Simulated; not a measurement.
**AlH6NSSi: trial inputs and their diagnosis**

Aim: try 3 inputs for AlH6NSSi as typed, read how each ends, and find what has to change.

The runs use an electronic-structure code, Gaussian basis; the settings change from run to run.

**1. The molecule**

The geometry comes from an earlier relaxation with PBE0-D4 in a triple-zeta def2 set; it is a stationary point, not always the lowest conformer.

SMILES `N[SiH2][S][AlH2]`, 10 atoms, charge 0, spin multiplicity 1.

Atoms are counted from 1 here; the program's logs count them from 0.

Bond lengths: N1–Si2 1.709 Å, N1–H5 1.007 Å, N1–H6 1.007 Å, Si2–S3 2.159 Å, Si2–H7 1.482 Å, Si2–H8 1.482 Å, S3–Al4 2.172 Å, Al4–H9 1.579 Å, Al4–H10 1.586 Å. Angles: Si2–N1–H5 119.7°, Si2–N1–H6 120.8°, H5–N1–H6 111.4°, N1–Si2–S3 117.2°, N1–Si2–H7 106.7°, N1–Si2–H8 108.6°, S3–Si2–H7 108.8°, S3–Si2–H8 103.7°, H7–Si2–H8 111.9°, Si2–S3–Al4 97.9°, S3–Al4–H9 118.4°, S3–Al4–H10 118.6°, H9–Al4–H10 123.0°.

Coordinates:

```mol
AlH6NSSi
  3D, bonds by distance, orders not assigned

 10  9  0  0  0  0  0  0  0  0999 V2000
   -0.6986    1.5597    0.3343 N   0  0
   -1.2247    0.0314   -0.2220 Si  0  0
    0.1203   -1.0704   -1.5014 S   0  0
    1.7678   -1.2730   -0.1010 Al  0  0
   -0.0612    1.6146    1.1127 H   0  0
   -0.5612    2.3229   -0.3086 H   0  0
   -1.5140   -0.7843    0.9809 H   0  0
   -2.4300    0.2231   -1.0620 H   0  0
    3.0744   -2.0173   -0.5824 H   0  0
    1.6103   -0.6581    1.3525 H   0  0
  1  2  8  0
  2  3  8  0
  3  4  8  0
  1  5  8  0
  1  6  8  0
  2  7  8  0
  2  8  8  0
  4  9  8  0
  4 10  8  0
M  END
```

**2. Try 1**

The input, in.yaml:

```yaml
crystal:
  periodic: [false, false, false]
  atoms:
    - {symbol: N, position_ang: [-1.455705, 2.896359, 0.573436]}
    - {symbol: Si, position_ang: [-1.980317, 0.087822, -0.753931]}
    - {symbol: S, position_ang: [0.329478, -2.178530, -2.989676]}
    - {symbol: Al, position_ang: [3.073116, -2.395382, -0.009483]}
    - {symbol: H, position_ang: [-0.006356, 3.041203, 2.215607]}
    - {symbol: H, position_ang: [-1.098277, 4.378839, -0.462971]}
    - {symbol: H, position_ang: [-3.166185, -1.740275, 1.919123]}
    - {symbol: H, position_ang: [-4.484720, 0.428146, -2.124164]}
    - {symbol: H, position_ang: [5.751160, -3.992267, -1.047706]}
    - {symbol: H, position_ang: [3.186846, -1.124643, 2.426946]}
basis:
  gaussian: {orbitals: def2-SVP}
total_charge: 1
magnetization: {spin_polarized: true, initial_magnetization: 1}
hamiltonian: {xc: {name: r2SCANh}, pseudopotentials: {relativity: none}}
accuracy: high
```

Started as:

```bash
$ dft run in.yaml --threads 2 --pin off --events-out ev --progress --plain --max-ram 4352MiB
```

Log:

```text
Functional definition: r2SCANh
  name "r2SCANh"
  cite "Bursch, Neugebauer, Ehlert & Grimme, J. Chem. Phys. 156, 134105 (2022) doi:10.1063/5.0086040"
  cite "Furness, Kaplan, Ning, Perdew & Sun, J. Phys. Chem. Lett. 11, 8208 (2020) doi:10.1021/acs.jpclett.0c02405"
  cite "Furness, Kaplan, Ning, Perdew & Sun, J. Phys. Chem. Lett. 11, 9248 (2020) doi:10.1021/acs.jpclett.0c03077"
  parent r2scan
  parameter a = 0.1
  parameter k0 = 0.174
  parameter k1 = 0.065
  parameter a1 = 4.9479
  exchange = (1 - a)*r2scan_x(k0 = k0, k1 = k1, a1 = a1) + a*exact_x
  correlation = r2scan_c
1765 factors; integrals over basis functions are off by at most 4.4e-8 eV
mean field evaluation 1: about -26782.9517 eV, gradient 8.1e1 eV
mean field evaluation 2: about -26289.8631 eV, gradient 1.1e2 eV
mean field evaluation 4: about -26718.9069 eV, gradient 8.1e1 eV
mean field evaluation 8: about -26845.2765 eV, gradient 1.2e1 eV
mean field evaluation 16: about -26852.9264 eV, gradient 6.3e-1 eV
mean field evaluation 32: about -26842.1258 eV, gradient 2.1e1 eV
mean field evaluation 64: about -26853.3041 eV, gradient 6.8e-6 eV
mean field evaluation 96: about -26848.0827 eV, gradient 1.2e1 eV
mean field evaluation 128: about -26853.2285 eV, gradient 3.8e-1 eV
mean field evaluation 160: about -26853.0658 eV, gradient 4.2e-1 eV
mean field -26853.30407524 eV, -986.8407229419 hartree, gradient 2.7e-8 eV, S^2 5.235083; 12 other end points of the search recorded, 0 dependent functions left out
reference -26853.30408070 eV, -986.8407231423 hartree; 28, 27 occupied and 70, 71 virtual orbitals, 1765 factors
Total energy: -26853.30408070 eV, -986.8407231423 hartree
```

Wall time 71 s (2 threads of Arm Neoverse V1, shared host); peak memory 0.82 GiB.

Diagnosis: It ended without an error, which proves nothing about the input. The coordinates are in bohr but typed as ångström. The shortest distance is 1.84 Å (N1–H6), against 1.01 Å in the relaxed molecule. It also asks for charge 1 and multiplicity 2, another species or state than the molecule above. Its energy is no property of the relaxed molecule. Cure: take the coordinates from the file in ångström, and set charge and spin to those of the species named.

**3. Try 2**

The input, in.yaml:

```yaml
crystal:
  periodic: [false, false, false]
  atoms:
    - {symbol: N, position_ang: [-0.698564, 1.559711, 0.334324]}
    - {symbol: Si, position_ang: [-1.224706, 0.031357, -0.221994]}
    - {symbol: S, position_ang: [0.120342, -1.070363, -1.501429]}
    - {symbol: Al, position_ang: [1.767768, -1.272995, -0.100992]}
    - {symbol: H, position_ang: [-0.061199, 1.614635, 1.112654]}
    - {symbol: H, position_ang: [-0.561183, 2.322888, -0.308573]}
    - {symbol: H, position_ang: [-1.513999, -0.784282, 0.980933]}
    - {symbol: H, position_ang: [-2.429965, 0.223077, -1.062007]}
    - {symbol: H, position_ang: [3.074442, -2.017309, -0.582378]}
    - {symbol: H, position_ang: [1.610264, -0.658118, 1.352462]}
basis:
  gaussian: {orbitals: def2-mTZVPP}
hamiltonian: {xc: {name: CCSD(T)}}
output: {forces: true}
```

Launched as before.

Log:

```text
Error: YAML parse error: error: line 16 column 19: hamiltonian.xc: no functional is named "CCSD(T)"; the names, which are not case-sensitive, are SVWN5, SPW92, PBE, PBE0, PBEsol, revPBE, revPBE0, RPBE, rPW86-PBE, HSE06, wPBEh, LC-wPBE, HISS, HF, BLYP, B3LYP, B3LYP5, BHLYP, CAM-B3LYP, r2SCAN, r2SCANh, r2SCAN0, r2SCAN50, B97, wB97, wB97X, wB97X-V, B97M-V, wB97M-V, B2PLYP, B2GP-PLYP, PBE0-DH, PBE-QIDH
  --> <input>:16:19
   |
14 | basis:
15 |   gaussian: {orbitals: def2-mTZVPP}
16 | hamiltonian: {xc: {name: CCSD(T)}}
   |                   ^ hamiltonian.xc: no functional is named "CCSD(T)"; the names, which are not case-sensitive, are SVWN5, SPW92, PBE, PBE0, PBEsol, revPBE, revPBE0, RPBE, rPW86-PBE, HSE06, wPBEh, LC-wPBE, HISS, HF, BLYP, B3LYP, B3LYP5, BHLYP, CAM-B3LYP, r2SCAN, r2SCANh, r2SCAN0, r2SCAN50, B97, wB97, wB97X, wB97X-V, B97M-V, wB97M-V, B2PLYP, B2GP-PLYP, PBE0-DH, PBE-QIDH
17 | output: {forces: true}
   |
```

Wall time 0.05 s (2 threads of Arm Neoverse V1, shared host).

**Diagnosis.** Refused before any calculation. The method's name isn't one that the program takes here. Cure: set xc to hf, put the coupled-cluster method under correlation, and drop any dispersion key.

**4. Try 3**

The input, in.yaml:

```yaml
crystal:
  periodic: [false, false, false]
  atoms:
    - {symbol: N, position_ang: [-0.698564, 1.559711, 0.334324]}
    - {symbol: Si, position_ang: [-1.224706, 0.031357, -0.221994]}
    - {symbol: S, position_ang: [0.120342, -1.070363, -1.501429]}
    - {symbol: Al, position_ang: [1.767768, -1.272995, -0.100992]}
    - {symbol: H, position_ang: [-0.061199, 1.614635, 1.112654]}
    - {symbol: H, position_ang: [-0.561183, 2.322888, -0.308573]}
    - {symbol: H, position_ang: [-1.513999, -0.784282, 0.980933]}
    - {symbol: H, position_ang: [-2.429965, 0.223077, -1.062007]}
    - {symbol: H, position_ang: [3.074442, -2.017309, -0.582378]}
    - {symbol: H, position_ang: [1.610264, -0.658118, 1.352462]}
basis:
  gaussian: {orbitals: cc-pVTZ-DK, nuclear_model: gaussian, point_charges: [{charge: -1.00, position_ang: [7.314, -0.688, 0.248]}]}
total_charge: 1
magnetization: {spin_polarized: true, initial_magnetization: 1}
hamiltonian: {xc: {name: B2PLYP}, dispersion: rvv10}
scf: {lower_state_search: off}
output: {forces: true}
```

Launched as before.

Log:

```text
Error: invalid value for `hamiltonian.dispersion`: this functional's text states its nonlocal part
```

It took 0.05 s on 2 threads of Arm Neoverse V1, shared host.

**Diagnosis.** The program refused the input. The dispersion term doesn't go with the functional. It also asks for charge 1 and multiplicity 2, another species or state than the molecule above. Fix: leave the dispersion key out, or pick one that has parameters for this functional, and remove the point charge, and set charge and spin to those of the species named.

**5. Summary**

```tsv
try	level	ended	cause	time
1	r2SCANh/def2-SVP	converged	the coordinates are in bohr but typed as ångström	71 s
2	CCSD(T)/def2-mTZVPP	refused	the method's name isn't one that the program takes here	0.05 s
3	B2PLYP/cc-pVTZ-DK	refused	the dispersion term doesn't go with the functional	0.05 s
```

**Reading.** 1 converged, 2 refused. A refusal costs next to no computing time. The dangerous case is the input that converges on a wrong geometry, charge, spin, basis or grid: often only a look at the input shows it.
